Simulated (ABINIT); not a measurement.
A run of ABINIT 10.8.3 (patched build) is set up as follows.

Contents of run.abi:

```
# Pseudopotentials
pp_dirpath "./"
pseudos "As.GGA_PBE-JTH.xml, Cr.GGA_PBE-JTH.xml"

# Structure
acell 4.7706259759 4.7706259759 4.7706259759 Angstrom
rprim
    -0.3638350625     0.3638350625     0.8574660895
     0.3638350625    -0.3638350625     0.8574660895
     0.3638350625     0.3638350625    -0.8574660895
ntypat 2
znucl 33 24
natom 4
typat 1 2 2 2
xcart
     0.0000000000     0.0000000000     0.0000000000
     0.0000000000     0.0000000000     4.0906500000
     1.7357210000     0.0000000000     2.0453250000
     0.0000000000     1.7357210000     2.0453250000 Angstrom

# Plane-wave basis
ecut 23.0
pawecutdg 45.0
pawxcdev 0

# k points
kptopt 1
ngkpt 11 11 11
nshiftk 1
shiftk 0.0 0.0 0.0

# Exchange and correlation
ixc -116133

# Bands and occupations
nband 37
occopt 3
tsmear 0.05 eV

# Spin
nsppol 2
spinat
     0.0000000000     0.0000000000     0.0000000000
     0.0000000000     0.0000000000     3.0000000000
     0.0000000000     0.0000000000     3.0000000000
     0.0000000000     0.0000000000     3.0000000000

# SCF cycle
nstep 100
tolvrs 1.0e-9

# Output
iomode 3
prtwf 0
prtden 0
prteig 0
prtebands 0
enunit 1
```

Potentials or basis: JTH PAW PBE v2.0.

The run is started by

```console
$ mpirun --bind-to none -np 4 abinit run.abi > log 2>&1
```

Problem. What does it give for the pressure?

Solution. -8.8 GPa.

Problem. Predict the band gap on the k mesh.

Solution. None (metal or under the smearing width).

Problem. Predict the net moment.

Solution. 0.82 μB per cell.

Problem. What does it give for the site moments?

Solution. As -0.01; Cr +1.04, -0.14 μB.

Stress tensor (GPa, compression positive):
```
-8.62  0.00  0.00
 0.00 -8.62  0.00
 0.00  0.00 -9.03
```

Caveat: the PAW data sets were made with another functional, which shifts forces and pressure a little.

Timing: the PBEsol single point behind this (4 atoms in its input) took 7.2 min (wall time) on 4 MPI ranks of Intel Xeon 6975P-C (Granite Rapids). The host was shared with other jobs.
